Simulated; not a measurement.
# AgB2 (P6/mmm): convergence with wavefunction cutoff

Aim: find how far wavefunction cutoff must go before the results for AgB2 settle, at PBE+U. This setting moves, with any that are tied to it; all else stays.

Everything below comes from runs of the program. Logs are shortened: lines on timing, memory, paths and dates and some standing lists are left out, and cuts for length are marked.

## Step 1: The crystal as given

Symmetry: P6/mmm, No. 191, hexagonal system. Conventional cell: a = 3.000 Å, b = 3.000 Å, c = 3.240 Å, α = 90.00°, β = 90.00°, γ = 120.00°. Ag (site symmetry 6/mmm) is surrounded by 12 B at 2.37 Å. B (site symmetry -6m2) is surrounded by 3 B at 1.73 Å.

## Step 2: With wavefunction cutoff 400 eV

The input, input.yaml:

```yaml
crystal:
  lattice:
    - [3.0, 0.0, 0.0]
    - [-1.5, 2.5980762114, 0.0]
    - [0.0, 0.0, 3.24]
  atoms:
    - { symbol: Ag, position: [0.0, 0.0, 0.0] }
    - { symbol: B, position: [0.6666666667, 0.3333333333, 0.5] }
    - { symbol: B, position: [0.3333333333, 0.6666666667, 0.5] }
hamiltonian:
  xc: pbe
  pseudopotentials: { kind: nc, accuracy: standard }
  hubbard: { sites: [{ species: Ag, l: d, u_eff: 6.0 }] }
kpoints:
  mp_grid: { grid: [9, 9, 7] }
scf:
  occupations: { method: cold, width: 0.05 }
output:
  forces: true
  stress: true
  eigenvalues: true
basis:
  ecutwfc: "400 eV"
```

Potentials or basis: PseudoDojo standard (PBE files).

Command:

```
dft run input.yaml --threads 2 --pin off --max-ram 5632MiB --backend cpu --events-out ev --progress --plain --runs-dir out
```

Standard output:

```text
Warning: basis.ecutwfc = 400 eV is below the records' recommended 1115.666836 eV, and the density's cutoff is lower with it unless basis.ecutrho_ratio is high enough to keep the records' density cutoff: compare with a run at a higher cutoff
Warning: RAYON_NUM_THREADS=2 ignored (pool sized by the plan → 2); use --threads N
Engine: dft, aarch64-unknown-linux-gnu
Pseudopotentials: kind: nc
Pseudopotential: Ag, nc, valence charge 19, recommended cutoff 1115.666836 eV (normal), Ag.nc.paw (PseudoDojo's, or run here from an input of PseudoDojo's; its table is named by hamiltonian.pseudopotentials.accuracy)
Pseudopotential: B, nc, valence charge 3, recommended cutoff 1034.032677 eV (normal), B.nc.paw (PseudoDojo's, or run here from an input of PseudoDojo's; its table is named by hamiltonian.pseudopotentials.accuracy)
Functional definition: PBE
  parameter kappa = 0.804
  parameter beta = 0.06672455060314922
  exchange = pbe_x(kappa = kappa, mu = beta*pi^2/3)
  correlation = pbe_c(beta = beta)
Crystal: 3 atoms, lattice volume = 25.253 Å³
Basis set: ecut = 400 eV, 455 PW (Γ), exchange–correlation on 40×40×48 points (8 copies of the dense FFT grid, shifted against one another)
Bands: 17, of which v1, the nominal top of the filled ones, is band 13 counted from 1 (12 counted from 0)
Symmetry: 24 space group operations
Space group: P6/mmm (ITA 191), of the structure as read, at distance tolerance 2.9e-5 Å
k-points: 48 of 567
Non-local potential: Ag, projectors of the file, l = 0: 2, l = 1: 2, l = 2: 2
Non-local potential: B, projectors of the file, l = 0: 2, l = 1: 2
Initial density: superposition of atomic densities (chi_scale 0.1, normalization cell, long waves kept (reshape's long-wave potential 0.00 eV rms))
Initial wavefunctions: pseudopotential atomic-orbital guess
Functional: x = pbe(κ = 0.804, μ = 0.2195149727645171), c = pbe(β = 0.06672455060314922)
SCF iter   1: F=—  HF=-4345.678739 eV  |F-HF|=—  |Δ(HF+E_count)|=         —  Δρ=3.73e-1  dr2=2.95e1  ethr=3.10e-3  ⟨swp⟩=6.0  Hψ=4723  notcnv=0
preconditioner: auto → none  [insulator: Δε(μ)=0.094 eV  Ē_g=12.177 eV  σ=0.050 eV  W_gap=0.72  n_scr=8 (ndim 8)  ℏωp=30.5 eV  f_vac=0.000  D(μ)=0.68/eV (n_scr^D=2)  ε∞_Penn≈7.3]
SCF iter   2: F=—  HF=-4339.682147 eV  |F-HF|=—  |Δ(HF+E_count)|=    6.00e0  S|Δr|=    0.00e0  Δρ=1.79e-1  dr2=7.08e0  ethr=3.10e-3  ⟨swp⟩=4.1  Hψ=2731  notcnv=0  defer=19
SCF iter   3: F=—  HF=-4337.345617 eV  |F-HF|=—  |Δ(HF+E_count)|=    2.34e0  S|Δr|=    0.00e0  Δρ=8.16e-2  dr2=3.00e-1  ethr=3.10e-3  ⟨swp⟩=3.2  Hψ=2166  notcnv=0  defer=25
SCF iter   4: F=—  HF=-4337.370020 eV  |F-HF|=—  |Δ(HF+E_count)|=   2.44e-2  S|Δr|=    0.00e0  Δρ=2.95e-2  dr2=2.57e-1  ethr=1.20e-3  ⟨swp⟩=2.9  Hψ=1802  notcnv=0  defer=24
SCF iter   5: F=—  HF=-4337.310033 eV  |F-HF|=—  |Δ(HF+E_count)|=   6.00e-2  S|Δr|=    0.00e0  Δρ=1.17e-2  dr2=3.76e-2  ethr=1.03e-3  ⟨swp⟩=2.3  Hψ=1292  notcnv=0  defer=23
SCF iter   6: F=—  HF=-4337.302225 eV  |F-HF|=—  |Δ(HF+E_count)|=   7.81e-3  S|Δr|=    0.00e0  Δρ=5.28e-3  dr2=8.19e-3  ethr=1.50e-4  ⟨swp⟩=1.7  Hψ=1093  notcnv=0  defer=23
SCF iter   7: F=—  HF=-4337.300500 eV  |F-HF|=—  |Δ(HF+E_count)|=   1.73e-3  S|Δr|=    0.00e0  Δρ=1.33e-3  dr2=5.71e-4  ethr=3.27e-5  ⟨swp⟩=2.5  Hψ=1206  notcnv=0  defer=23
SCF iter   8: F=—  HF=-4337.300375 eV  |F-HF|=—  |Δ(HF+E_count)|=   1.25e-4  S|Δr|=    0.00e0  Δρ=2.88e-4  dr2=2.64e-5  ethr=2.28e-6  ⟨swp⟩=2.2  Hψ=1289  notcnv=0  defer=23
SCF iter   9: F=—  HF=-4337.300370 eV  |F-HF|=—  |Δ(HF+E_count)|=   4.67e-6  S|Δr|=    0.00e0  Δρ=3.13e-5  dr2=2.64e-7  ethr=1.06e-7  ⟨swp⟩=2.1  Hψ=1217  notcnv=0  defer=23
SCF iter  10: F=-4337.300370 eV  HF=-4337.300370 eV  |F-HF|=6.28e-10  |Δ(HF+E_count)|=   7.36e-8  S|Δr|=    0.00e0  Δρ=3.72e-6  dr2=1.35e-9  ethr=4.00e-10  ⟨swp⟩=9.1  Hψ=4598  notcnv=0
SCF 1 converged in 10 iterations: F = -4337.300370 eV  dr2 = 1.35e-9
SCF converged after 10 iterations
Stability not checked: this state was not tested for a lower state beside it, because cold or Methfessel-Paxton smearing, or corrected tetrahedra, fill the levels in a way that the test cannot read (fill_not_monotonic; see scf.lower_state_search)
Free energy (F): -4337.300370 eV
Harris-Foulkes:  -4337.300370 eV  (|F-HF|=6.28e-10)
Internal energy: -4337.299873 eV  (E = F + TS)
E sigma→0 (E₀):  -4337.300205 eV
Entropy (-TS):   -0.000497 eV (-0.166 meV/atom)
Fermi energy:    18.669530 eV
--- Per-component energies (eV) ---
  E_band       = -202.794750
  E_kinetic    = 1489.176523
  E_local      = -3056.124469  (includes V_loc(G=0)·N_el)
  E_nonlocal   = -12.176591
  E_hartree    = 1002.890386
  E_xc         = -692.561361
  E_vxc        = -602.786029  (∫ρ·V_xc dr)
  E_hubbard    = 1.095046  (on-site DFT+U / exact-exchange correction)
  E_vhub       = -26.664400  (the Hubbard potential's part of the band-sum identity)
  E_ewald      = -3069.599408
  E_smearing   = -0.000497  (= −TS)
  E_closure    = -0.000000  (closes the sum)
  Σ components = -4337.300370   (vs F -4337.300370, Δ=0.00e0)
--- Forces (eV/Å), atoms counted from 1 ---
  atom   1  Ag     0.00000000     0.00000000     0.00000000
  atom   2  B     -0.00000000     0.00000000     0.00000000
  atom   3  B     -0.00000000    -0.00000000     0.00000000
  max |Σ_I F_I| component: 3.70e-17 eV/Å
--- Stress (GPa, compression-positive) ---
       52.545150      -0.000000       0.000000
       -0.000000      52.545150       0.000000
        0.000000       0.000000      87.578703
  P = ⅓ Tr σ = 64.2230 GPa (642.230 kbar)
--- Band table (eV; the first three rows and the last of 48) ---
  k-point 0: bands = ["-76.4116", "-41.7681", "-41.7681", "-41.7517", "4.3348", "9.4443", "10.5649", "10.5649", "11.9483", "11.9483", "15.5042", "19.8102", "19.8102", "24.3940", "24.3940", "24.9669", "25.9832"]
  k-point 1: bands = ["-76.1431", "-41.7184", "-41.7184", "-41.5897", "4.6026", "9.8889", "10.7451", "10.7451", "12.3116", "12.3116", "14.7607", "19.5942", "19.5942", "24.9696", "24.9696", "25.9271", "26.3297"]
  k-point 2: bands = ["-76.4806", "-41.8187", "-41.8187", "-41.7393", "5.3003", "9.4521", "10.5756", "10.5756", "11.3625", "11.3625", "13.4554", "19.0518", "19.0518", "25.8005", "26.3835", "26.3835", "29.0003"]
  k-point 47: bands = ["-76.6357", "-41.8861", "-41.8861", "-41.7719", "7.7521", "7.7521", "10.2471", "10.2471", "11.4693", "12.7955", "16.3013", "16.3013", "18.6397", "18.6397", "22.5135", "30.5527", "30.5527"]
Occupation matrices written to <dir>
```

Run time: 0.69 s. Hardware: 2 threads of Arm Neoverse V2, shared host; peak memory 0.25 GiB.

Results:

| Item | Value |
| --- | --- |
| Free energy | -4337.3004 eV |
| Pressure | 64.2 GPa |
| Band gap on the k mesh | none (metal or under the smearing width) |

## Step 3: With wavefunction cutoff 500 eV

Edit input.yaml of step 2 so:

```diff
@@ -22,2 +22,2 @@
 basis:
-  ecutwfc: "400 eV"
+  ecutwfc: "500 eV"
```

Potentials or basis: PseudoDojo standard (PBE files).

Command:

```
dft run input.yaml --threads 2 --pin off --max-ram 5632MiB --backend cpu --events-out ev --progress --plain --runs-dir out
```

It took 0.73 s on 2 threads of Arm Neoverse V2, shared host; peak memory 0.26 GiB.

Results:

```yaml
Free_energy: -4359.7060 eV
Pressure: 61.4 GPa
Band_gap_on_the_k_mesh: none (metal or under the smearing width)
```

## Step 4: With wavefunction cutoff 600 eV

Edit input.yaml of step 3 so:

```diff
@@ -22,2 +22,2 @@
 basis:
-  ecutwfc: "500 eV"
+  ecutwfc: "600 eV"
```

Command:

```
dft run input.yaml --threads 2 --pin off --max-ram 5632MiB --backend cpu --events-out ev --progress --plain --runs-dir out
```

Run time: 1 s. Hardware: 2 threads of Arm Neoverse V2, shared host; peak memory 0.28 GiB.

Results:

* Free energy: -4368.9929 eV
* Pressure: 60.3 GPa
* Band gap on the k mesh: none (metal or under the smearing width)

## Step 5: With wavefunction cutoff 700 eV

Edit input.yaml of step 4 so:

```diff
@@ -22,2 +22,2 @@
 basis:
-  ecutwfc: "600 eV"
+  ecutwfc: "700 eV"
```

Command:

```
dft run input.yaml --threads 2 --pin off --max-ram 5632MiB --backend cpu --events-out ev --progress --plain --runs-dir out
```

Run time: 1.2 s. Hardware: 2 threads of Arm Neoverse V2, shared host; peak memory 0.3 GiB.

What came out:

```yaml
Free_energy: -4372.5997 eV
Pressure: 61.4 GPa
Band_gap_on_the_k_mesh: none (metal or under the smearing width)
```

## Step 6: With wavefunction cutoff 850 eV

Edit input.yaml of step 5 so:

```diff
@@ -22,2 +22,2 @@
 basis:
-  ecutwfc: "700 eV"
+  ecutwfc: "850 eV"
```

Potentials or basis: PseudoDojo standard (PBE files).

Command:

```
dft run input.yaml --threads 2 --pin off --max-ram 5632MiB --backend cpu --events-out ev --progress --plain --runs-dir out
```

Wall time 1.4 s (2 threads of Arm Neoverse V2, shared host); peak memory 0.34 GiB.

It converged, with:

- Free energy: -4374.1052 eV
- Pressure: 61.2 GPa
- Band gap on the k mesh: none (metal or under the smearing width)

## Step 7: With wavefunction cutoff 1000 eV

Edit input.yaml of step 6 so:

```diff
@@ -22,2 +22,2 @@
 basis:
-  ecutwfc: "850 eV"
+  ecutwfc: "1000 eV"
```

Command:

```
dft run input.yaml --threads 2 --pin off --max-ram 5632MiB --backend cpu --events-out ev --progress --plain --runs-dir out
```

Wall time 1.9 s (2 threads of Arm Neoverse V2, shared host); peak memory 0.36 GiB.

It converged, with:

```yaml
Free_energy: -4374.3213 eV
Pressure: 61.2 GPa
Band_gap_on_the_k_mesh: none (metal or under the smearing width)
```

## Step 8: With wavefunction cutoff 1200 eV

Edit input.yaml of step 7 so:

```diff
@@ -22,2 +22,2 @@
 basis:
-  ecutwfc: "1000 eV"
+  ecutwfc: "1200 eV"
```

Command:

```
dft run input.yaml --threads 2 --pin off --max-ram 5632MiB --backend cpu --events-out ev --progress --plain --runs-dir out
```

Wall time 2.3 s (2 threads of Arm Neoverse V2, shared host); peak memory 0.4 GiB.

It converged, with:

```yaml
Free_energy: -4374.3384 eV
Pressure: 61.2 GPa
Band_gap_on_the_k_mesh: none (metal or under the smearing width)
```

## Step 9: With wavefunction cutoff 1400 eV

Edit input.yaml of step 8 so:

```diff
@@ -22,2 +22,2 @@
 basis:
-  ecutwfc: "1200 eV"
+  ecutwfc: "1400 eV"
```

Potentials or basis: PseudoDojo standard (PBE files).

Command:

```
dft run input.yaml --threads 2 --pin off --max-ram 5632MiB --backend cpu --events-out ev --progress --plain --runs-dir out
```

Run time: 2.7 s. Hardware: 2 threads of Arm Neoverse V2, shared host; peak memory 0.44 GiB.

The run converged. Its results:

```yaml
Free_energy: -4374.3387 eV
Pressure: 61.2 GPa
Band_gap_on_the_k_mesh: none (metal or under the smearing width)
```

## Step 10: With wavefunction cutoff 1700 eV

Edit input.yaml of step 9 so:

```diff
@@ -22,2 +22,2 @@
 basis:
-  ecutwfc: "1400 eV"
+  ecutwfc: "1700 eV"
```

Command:

```
dft run input.yaml --threads 2 --pin off --max-ram 5632MiB --backend cpu --events-out ev --progress --plain --runs-dir out
```

It took 3.2 s on 2 threads of Arm Neoverse V2, shared host; peak memory 0.53 GiB.

It converged, with:

```yaml
Free_energy: -4374.3390 eV
Pressure: 61.2 GPa
Band_gap_on_the_k_mesh: none (metal or under the smearing width)
```

## Step 11: Summary

| wavefunction cutoff | energy less the tightest run, at zero smearing (meV/atom) | pressure (GPa) | SCF cycles | CPU time (s) | peak memory (GiB) |
| --- | --- | --- | --- | --- | --- |
| 400 eV | 12346.11 | 64.22 | 10 | 1.3 | 0.25 |
| 500 eV | 4877.53 | 61.37 | 8 | 1.4 | 0.26 |
| 600 eV | 1782.03 | 60.28 | 8 | 1.9 | 0.28 |
| 700 eV | 579.77 | 61.35 | 8 | 2.2 | 0.3 |
| 850 eV | 77.94 | 61.19 | 8 | 2.8 | 0.34 |
| 1000 eV | 5.91 | 61.17 | 8 | 3.7 | 0.36 |
| 1200 eV | 0.21 | 61.18 | 8 | 4.5 | 0.4 |
| 1400 eV | 0.11 | 61.18 | 8 | 5.3 | 0.44 |
| 1700 eV | 0.00 | 61.18 | 8 | 6.2 | 0.53 |

Against the tightest run, the energy stays within 1 meV/atom from 1200 eV on; the pressure stays within 0.1 GPa from 850 eV on. The tightest run that finished is the yardstick and may itself not be fully converged.

Caveats: the pressure on the cell as given is tens of GPa; U without spin polarisation on a metal has little footing; the U is typed as a test and isn't derived for this compound.
